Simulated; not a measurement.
# Te2Mo: O on a Te site

What does O on a Te site do to the electrons of Te2Mo (P-6m2 host)? The defect is relaxed in a supercell and its densities are compared with the perfect crystal's.

Program: an electronic-structure code. Level of theory: DFT PBE, scalar-relativistic, plane waves, PAW. These are calculated values, not measurements.

### 1 The structure to begin with

Symmetry: P-6m2, No. 187, hexagonal system. Conventional cell: a = 3.560 Å, b = 3.560 Å, c = 17.524 Å, α = 90.00°, β = 90.00°, γ = 120.00°. Around Te (site symmetry 3m) lie 3 Mo at 2.73 Å. Around Mo (site symmetry -6m2) lie 6 Te at 2.73 Å.

As a file:

```cif
data_structure
_symmetry_space_group_name_H-M 'P-6m2'
_symmetry_Int_Tables_number 187
_cell_length_a 3.5602
_cell_length_b 3.5602
_cell_length_c 17.5241
_cell_angle_alpha 90.000
_cell_angle_beta 90.000
_cell_angle_gamma 120.000
_cell_volume 192.36
loop_
_atom_site_label
_atom_site_type_symbol
_atom_site_symmetry_multiplicity
_atom_site_Wyckoff_symbol
_atom_site_fract_x
_atom_site_fract_y
_atom_site_fract_z
_atom_site_occupancy
Te1 Te 2 i 0.66667 0.33333 0.89786 1
Mo1 Mo 1 a 0.00000 0.00000 0.00000 1
```

The runs take a perfect supercell of 48 atoms; the defect goes to fractional position (0.891, 0.417, 0.102).

### 2 The perfect supercell

The input, input.yaml:

```yaml
crystal:
  lattice:
    - [7.120464, 12.333008, 0.0]
    - [14.24093, 0.0, 0.0]
    - [1.780116, 3.083252, -17.524058]
  atoms:
    - { symbol: Te, position: [0.891131, 0.416666, 0.102144] }
    - { symbol: Te, position: [0.141131, 0.416666, 0.102144] }
    - { symbol: Te, position: [0.141131, 0.166666, 0.102144] }
    - { symbol: Te, position: [0.391131, 0.916666, 0.102144] }
    - { symbol: Te, position: [0.641131, 0.916666, 0.102144] }
    - { symbol: Te, position: [0.891131, 0.916666, 0.102144] }
    - { symbol: Te, position: [0.141131, 0.916666, 0.102144] }
    - { symbol: Te, position: [0.641131, 0.666666, 0.102144] }
    - { symbol: Te, position: [0.891131, 0.666666, 0.102144] }
    - { symbol: Te, position: [0.141131, 0.666666, 0.102144] }
    - { symbol: Te, position: [0.391131, 0.416666, 0.102144] }
    - { symbol: Te, position: [0.641131, 0.416666, 0.102144] }
    - { symbol: Te, position: [0.391131, 0.166666, 0.102144] }
    - { symbol: Te, position: [0.641131, 0.166666, 0.102144] }
    - { symbol: Te, position: [0.891131, 0.166666, 0.102144] }
    - { symbol: Te, position: [0.391131, 0.666666, 0.102144] }
    - { symbol: Te, position: [0.692203, 0.416666, 0.897856] }
    - { symbol: Te, position: [0.942203, 0.416666, 0.897856] }
    - { symbol: Te, position: [0.942203, 0.166666, 0.897856] }
    - { symbol: Te, position: [0.192203, 0.916666, 0.897856] }
    - { symbol: Te, position: [0.442203, 0.916666, 0.897856] }
    - { symbol: Te, position: [0.692203, 0.916666, 0.897856] }
    - { symbol: Te, position: [0.942203, 0.916666, 0.897856] }
    - { symbol: Te, position: [0.442203, 0.666666, 0.897856] }
    - { symbol: Te, position: [0.692203, 0.666666, 0.897856] }
    - { symbol: Te, position: [0.942203, 0.666666, 0.897856] }
    - { symbol: Te, position: [0.192203, 0.416666, 0.897856] }
    - { symbol: Te, position: [0.442203, 0.416666, 0.897856] }
    - { symbol: Te, position: [0.192203, 0.166666, 0.897856] }
    - { symbol: Te, position: [0.442203, 0.166666, 0.897856] }
    - { symbol: Te, position: [0.692203, 0.166666, 0.897856] }
    - { symbol: Te, position: [0.192203, 0.666666, 0.897856] }
    - { symbol: Mo, position: [0.5, 0.5, 0.0] }
    - { symbol: Mo, position: [0.75, 0.5, 0.0] }
    - { symbol: Mo, position: [0.75, 0.25, 0.0] }
    - { symbol: Mo, position: [0.0, 0.0, 0.0] }
    - { symbol: Mo, position: [0.25, 0.0, 0.0] }
    - { symbol: Mo, position: [0.5, 0.0, 0.0] }
    - { symbol: Mo, position: [0.75, 0.0, 0.0] }
    - { symbol: Mo, position: [0.25, 0.75, 0.0] }
    - { symbol: Mo, position: [0.5, 0.75, 0.0] }
    - { symbol: Mo, position: [0.75, 0.75, 0.0] }
    - { symbol: Mo, position: [0.0, 0.5, 0.0] }
    - { symbol: Mo, position: [0.25, 0.5, 0.0] }
    - { symbol: Mo, position: [0.0, 0.25, 0.0] }
    - { symbol: Mo, position: [0.25, 0.25, 0.0] }
    - { symbol: Mo, position: [0.5, 0.25, 0.0] }
    - { symbol: Mo, position: [0.0, 0.75, 0.0] }
basis:
  ecutwfc: 420
  fft_grid_basis: typed
kpoints:
  mp_grid: { grid: [1, 1, 1] }
hamiltonian:
  xc: pbe
  pseudopotentials: { kind: paw }
scf:
  occupations: { method: gaussian, width: 0.05 }
output:
  forces: true
  stress: false
  eigenvalues: true
  bader: false
  write_density: true
  volumetric_format: npy
```

Command:

```sh
$ dft run input.yaml --threads 8 --pin off --max-ram 16384MiB --backend cpu --events-out ev --progress --plain --runs-dir out
```

Standard output, cut to the lines that bear on the results:

```text
Warning: RAYON_NUM_THREADS=8 ignored (pool sized by the plan → 8); use --threads N
[...]
Pseudopotentials: kind: paw
Pseudopotential: Te, paw, valence charge 16, recommended cutoff 420 eV (normal), Te.paw
Pseudopotential: Mo, paw, valence charge 14, recommended cutoff 420 eV (normal), Mo.paw
Functional definition: PBE
[...]
Crystal: 48 atoms, lattice volume = 3077.812 Å³
Basis set: ecut = 420 eV, 60145 PW (Γ), exchange–correlation on 192×192×240 points (8 copies of the dense FFT grid, shifted against one another)
Bands: 442, of which v1, the nominal top of the filled ones, is band 368 counted from 1 (367 counted from 0)
Symmetry: 32 space group operations
[...]
SCF iter   8: F=-302668.354061 eV  HF=-302668.354061 eV  |F-HF|=3.20e-9  |Δ(HF+E_count)|=   3.36e-7  Δρ=5.21e-7  dr2=1.31e-8  ethr=1.36e-11  ⟨swp⟩=12.0  Hψ=2058  notcnv=0
[...]
SCF converged after 8 iterations
Free energy (F): -302668.354061 eV
[...]
E sigma→0 (E₀):  -302668.354061 eV
Fermi energy:    2.338846 eV
[...]
--- Forces (eV/Å), atoms counted from 1 ---
  atom   1  Te     0.00004971    -0.00002626    -0.22619013
  atom   2  Te     0.00004971    -0.00002626    -0.22619013
  atom   3  Te     0.00004971    -0.00002626    -0.22619013
  atom   4  Te     0.00004971    -0.00002626    -0.22619013
  atom   5  Te     0.00004971    -0.00002626    -0.22619013
  atom   6  Te     0.00004971    -0.00002626    -0.22619013
  atom   7  Te     0.00004971    -0.00002626    -0.22619013
  atom   8  Te     0.00004971    -0.00002626    -0.22619013
[...]
--- Band table (eV) ---
[...]
```

Run time: 16 s. Hardware: 8 threads of Arm Neoverse V2, shared host; peak memory 3.8 GiB.

### 3 Relaxing the defect cell

Atoms within 3.2 Å of the site are nudged at random by about 0.03 Å, and the nearest get small starting moments, so that symmetry and spin can break.

Edit input.yaml of step 2 so:

```diff
@@ -6,3 +6,3 @@
   atoms:
-    - { symbol: Te, position: [0.891131, 0.416666, 0.102144] }
+    - { symbol: O, position: [0.8905889219, 0.4128695233, 0.104195154], spin: 0.5 }
     - { symbol: Te, position: [0.141131, 0.416666, 0.102144] }
@@ -39,3 +39,3 @@
     - { symbol: Mo, position: [0.5, 0.5, 0.0] }
-    - { symbol: Mo, position: [0.75, 0.5, 0.0] }
+    - { symbol: Mo, position: [0.7500271982, 0.497828061, 0.0009785485], spin: 0.5 }
     - { symbol: Mo, position: [0.75, 0.25, 0.0] }
@@ -48,5 +48,5 @@
     - { symbol: Mo, position: [0.75, 0.75, 0.0] }
-    - { symbol: Mo, position: [0.0, 0.5, 0.0] }
+    - { symbol: Mo, position: [-0.0034674529, 0.5036118078, 3.4888e-06], spin: 0.5 }
     - { symbol: Mo, position: [0.25, 0.5, 0.0] }
-    - { symbol: Mo, position: [0.0, 0.25, 0.0] }
+    - { symbol: Mo, position: [0.0019879473, 0.2490100549, 0.0017007916], spin: 0.5 }
     - { symbol: Mo, position: [0.25, 0.25, 0.0] }
@@ -54,2 +54,4 @@
     - { symbol: Mo, position: [0.0, 0.75, 0.0] }
+magnetization:
+  spin_polarized: true
 basis:
@@ -67,5 +69,10 @@
   stress: false
-  eigenvalues: true
+  eigenvalues: false
   bader: false
-  write_density: true
+  write_density: false
   volumetric_format: npy
+  populations: true
+relax:
+  adjacent_minimum: "off"
+  max_steps: 30
+  f_tol: 0.05
```

Command:

```sh
$ dft run input.yaml --threads 8 --pin off --max-ram 16384MiB --backend cpu --events-out ev --progress --plain --runs-dir out
```

Standard output:

```text
settings of this run that can trade accuracy for cost: output.eigenvalues: false. Do not mix this run's numbers with those of runs without the same settings; the input reference describes each key
Warning: RAYON_NUM_THREADS=8 ignored (pool sized by the plan → 8); use --threads N
Engine: dft, aarch64-unknown-linux-gnu
[... 1 set-up line as earlier in the session ...]
Pseudopotential: O, paw, valence charge 6, recommended cutoff 420 eV (normal), O.paw
[... 3 set-up lines as earlier in the session ...]
  parameter kappa = 0.804
  parameter beta = 0.06672455060314922
  exchange = pbe_x(kappa = kappa, mu = beta*pi^2/3)
  correlation = pbe_c(beta = beta)
Crystal: 48 atoms, lattice volume = 3077.812 Å³
Basis set: ecut = 420 eV, 60145 PW (Γ), exchange–correlation on 192×192×240 points (8 copies of the dense FFT grid, shifted against one another)
Bands: 437, of which v1, the nominal top of the filled ones, is band 363 counted from 1 (362 counted from 0)
Symmetry: 1 space group operations
Space group: P1 (ITA 1), of the structure as read, at distance tolerance 1.5e-4 Å
Magnetic group: BNS 1.1 (UNI 1), of the structure as read, at distance tolerance 1.5e-4 Å
k-points: 1
Non-local potential: O, projectors of the file, l = 0: 2, l = 1: 2, l = 2: 1
Non-local potential: Te, projectors of the file, l = 0: 2, l = 1: 2, l = 2: 2, l = 3: 2
Non-local potential: Mo, projectors of the file, l = 0: 3, l = 1: 2, l = 2: 2, l = 3: 1
PAW form: soft (Blöchl's): semilocal exchange-correlation on the pseudo side does not see the compensation charge
PAW one-centre angular grid: O, 110 points (default); XC on 64 Gauss nodes
PAW one-centre angular grid: Te, 590 points (default); XC on 64 Gauss nodes
PAW one-centre angular grid: Mo, 590 points (default); XC on 64 Gauss nodes
Initial density: superposition of atomic densities (neutral atoms: chi_scale 0, normalization atom)
Starting moments: Σ|m| = 2 μB on 4 of 48 sites
Initial wavefunctions: pseudopotential atomic-orbital guess
Functional: x = pbe(κ = 0.804, μ = 0.2195149727645171), c = pbe(β = 0.06672455060314922)
SCF iter   1: F=—  HF=-296261.500269 eV  |F-HF|=—  |Δ(HF+E_count)|=         —  Δρ=1.62e-2 (↑1.62e-2 ↓1.61e-2)  dr2=4.44e1  dr2_m=1.41e-1  M=0.000 μB ∫|m|=1.645 μB  β_m=0.30  ethr=3.10e-3  ⟨swp⟩=8.0  Hψ=3587  notcnv=0  defer=11
Mixer restart at iter 1: flushing history
preconditioner: auto → Resta (q_TF=auto, 2.145 Å⁻¹)  ε∞=3.4  [insulator: Δε(μ)=1.040 eV  Ē_g=7.280 eV  σ=0.050 eV  W_gap=1.00  n_scr=500 (ndim 8)  ℏωp=11.3 eV  f_vac=0.577  D(μ)=0.00/eV (n_scr^D=0)  ε∞_Penn≈3.4  vacuum switching on, ρ_ref=3.8e-3 e/Å³]
spin=Collinear: Resta preconditioning applied to the charge; magnetization (m = ρ↑ − ρ↓) channel mixes plain (no charge-response kernel on spin).
SCF iter   2: F=—  HF=-296254.755652 eV  |F-HF|=—  |Δ(HF+E_count)|=    6.74e0  Δρ=7.99e-3 (↑7.99e-3 ↓7.71e-3)  dr2=1.51e1  dr2_m=8.25e-2  M=0.000 μB ∫|m|=1.493 μB  β_m=0.36  ethr=3.10e-3  ⟨swp⟩=3.0  Hψ=1324  notcnv=0  defer=128
SCF iter   3: F=—  HF=-296252.612034 eV  |F-HF|=—  |Δ(HF+E_count)|=    2.14e0  Δρ=5.51e-3 (↑5.51e-3 ↓5.36e-3)  dr2=4.32e0  dr2_m=4.70e-2  M=0.000 μB ∫|m|=1.315 μB  β_m=0.52  ethr=2.08e-3  ⟨swp⟩=2.5  Hψ=1030  notcnv=0  defer=128
SCF iter   4: F=—  HF=-296251.660309 eV  |F-HF|=—  |Δ(HF+E_count)|=   9.52e-1  Δρ=2.04e-3 (↑2.04e-3 ↓1.62e-3)  dr2=7.29e-1  dr2_m=1.27e-2  M=0.000 μB ∫|m|=0.945 μB  β_m=0.54  ethr=5.95e-4  ⟨swp⟩=3.0  Hψ=1270  notcnv=0  defer=123
SCF iter   5: F=—  HF=-296251.686117 eV  |F-HF|=—  |Δ(HF+E_count)|=   2.58e-2  Δρ=1.51e-3 (↑1.47e-3 ↓1.51e-3)  dr2=7.07e-1  dr2_m=5.74e-3  M=0.000 μB ∫|m|=0.764 μB  β_m=0.47  ethr=1.00e-4  ⟨swp⟩=3.0  Hψ=1292  notcnv=0  defer=123
SCF iter   6: F=—  HF=-296251.661714 eV  |F-HF|=—  |Δ(HF+E_count)|=   2.44e-2  Δρ=8.89e-4 (↑8.66e-4 ↓8.89e-4)  dr2=2.19e-1  dr2_m=3.91e-3  M=0.000 μB ∫|m|=0.677 μB  β_m=0.41  ethr=9.74e-5  ⟨swp⟩=2.5  Hψ=1064  notcnv=0  defer=123
[... 117 lines left out ...]
    - { symbol: Te, position: [0.19186966209281667, 0.9162102552948524, 0.8998857606469733] }
    - { symbol: Te, position: [0.4414124319591405, 0.916367995107199, 0.8999985710098576] }
    - { symbol: Te, position: [0.6920389339672564, 0.9163157271917459, 0.899007336581824] }
    - { symbol: Te, position: [0.9421157264649932, 0.9163777723587012, 0.9000079699412322] }
    - { symbol: Te, position: [0.4412848486984329, 0.6668022862027452, 0.8998871973442178] }
    - { symbol: Te, position: [0.6924798588639183, 0.6642999466959605, 0.8986082425246175] }
    - { symbol: Te, position: [0.9437826994314944, 0.6643428182519959, 0.8986406233622368] }
    - { symbol: Te, position: [0.18976300307931349, 0.41836934823937594, 0.8986404107982884] }
    - { symbol: Te, position: [0.4414134187718164, 0.41706472155737284, 0.9000207815010347] }
    - { symbol: Te, position: [0.18971373261433266, 0.16709125931533847, 0.8986159570091738] }
    - { symbol: Te, position: [0.44160890463735014, 0.16673541592431812, 0.8990297391884309] }
    - { symbol: Te, position: [0.6920307547419395, 0.16674149201616667, 0.8990566712409781] }
    - { symbol: Te, position: [0.19187973695207658, 0.6667943372091139, 0.8998878578718942] }
    - { symbol: Mo, position: [0.49988926435286374, 0.5007394593045184, 0.0026938623790929168] }
    - { symbol: Mo, position: [0.7685982036908935, 0.49106146855193333, -0.0035575431906247567] }
    - { symbol: Mo, position: [0.7506692752857043, 0.2508020349024535, 0.000858556472655681] }
    - { symbol: Mo, position: [0.00011358571602303755, 0.0005443369128459129, 0.0026700691420788888] }
    - { symbol: Mo, position: [0.24795264626576255, 0.0004851693646694133, 0.002653332664918262] }
    - { symbol: Mo, position: [0.4993333405295474, -0.0001353542762047577, 0.0024112893213321302] }
    - { symbol: Mo, position: [0.7495057030132315, -0.00018019378624428706, 0.00242240861594326] }
    - { symbol: Mo, position: [0.24908365376275332, 0.749916304109748, 0.0035883200285505928] }
    - { symbol: Mo, position: [0.49984996418195277, 0.7485784651538377, 0.002661304275166882] }
    - { symbol: Mo, position: [0.7506584194904988, 0.7481419502075614, 0.0008105124382304389] }
    - { symbol: Mo, position: [-0.007978726249078668, 0.49105547999871485, -0.0035365011399711376] }
    - { symbol: Mo, position: [0.24793377487348384, 0.5007528702555577, 0.0026994724016856336] }
    - { symbol: Mo, position: [-0.007997481072088707, 0.2676577707340107, -0.0035689257008000193] }
    - { symbol: Mo, position: [0.2479945128811922, 0.25081780644544643, 0.0008335797094527531] }
    - { symbol: Mo, position: [0.4992930576860516, 0.2500609747682926, 0.002430981817639925] }
    - { symbol: Mo, position: [0.00014451281240684553, 0.7486021592901398, 0.002686754201854396] }
--- Löwdin populations: 48 sites ---
  site symbol       q [e]    m [muB]
     0      O      6.5533    -0.0000
     1     Te     15.9016     0.0000
     2     Te     15.9015     0.0000
     3     Te     15.9014    -0.0000
     4     Te     15.8904     0.0000
     5     Te     15.9014    -0.0000
     6     Te     15.8836    -0.0000
     7     Te     15.9015     0.0000
     8     Te     15.9016     0.0000
     9     Te     15.8836    -0.0000
    10     Te     15.9014    -0.0000
    11     Te     15.9017    -0.0000
    12     Te     15.8904     0.0000
    13     Te     15.8904     0.0000
    14     Te     15.9016     0.0000
    15     Te     15.8836    -0.0000
    16     Te     15.8884    -0.0000
    17     Te     15.9299    -0.0000
    18     Te     15.8884    -0.0000
    19     Te     15.8822    -0.0000
    20     Te     15.8931    -0.0000
    21     Te     15.8964     0.0000
    22     Te     15.8931    -0.0000
    23     Te     15.8822    -0.0000
    24     Te     15.8886     0.0000
    25     Te     15.8886     0.0000
    26     Te     15.8884     0.0000
    27     Te     15.8931    -0.0000
    28     Te     15.8885     0.0000
    29     Te     15.8964     0.0000
    30     Te     15.8964     0.0000
    31     Te     15.8822    -0.0000
    32     Mo     14.0234     0.0000
    33     Mo     13.7816    -0.0000
    34     Mo     14.0307     0.0000
    35     Mo     14.0235     0.0000
    36     Mo     14.0235     0.0000
    37     Mo     14.0255     0.0000
    38     Mo     14.0255    -0.0000
    39     Mo     14.0278    -0.0000
    40     Mo     14.0235     0.0000
    41     Mo     14.0307    -0.0000
    42     Mo     13.7815    -0.0000
    43     Mo     14.0234     0.0000
    44     Mo     13.7816    -0.0000
    45     Mo     14.0307    -0.0000
    46     Mo     14.0256    -0.0000
    47     Mo     14.0234     0.0000
  spilling = 0.004206 (of n_electrons = 726.000000)
settings of this run that can trade accuracy for cost: output.eigenvalues: false. Do not mix this run's numbers with those of runs without the same settings; the input reference describes each key
```

Run time: 5.8 min. Hardware: 8 threads of Arm Neoverse V2, shared host; peak memory 6.6 GiB.

| step | energy from step 1 (eV) | largest force component (eV/Å) |
| --- | --- | --- |
| 1 | 0.000 | 3.749 |
| 2 | -1.159 | 3.750 |
| 3 | -2.112 | 3.155 |
| 4 | -2.849 | 1.846 |
| 5 | -3.269 | 0.936 |
| 6 | -3.341 | 0.201 |
| 7 | -3.357 | 0.078 |
| 8 | -3.359 | 0.007 |

[end of part 1 of 3]
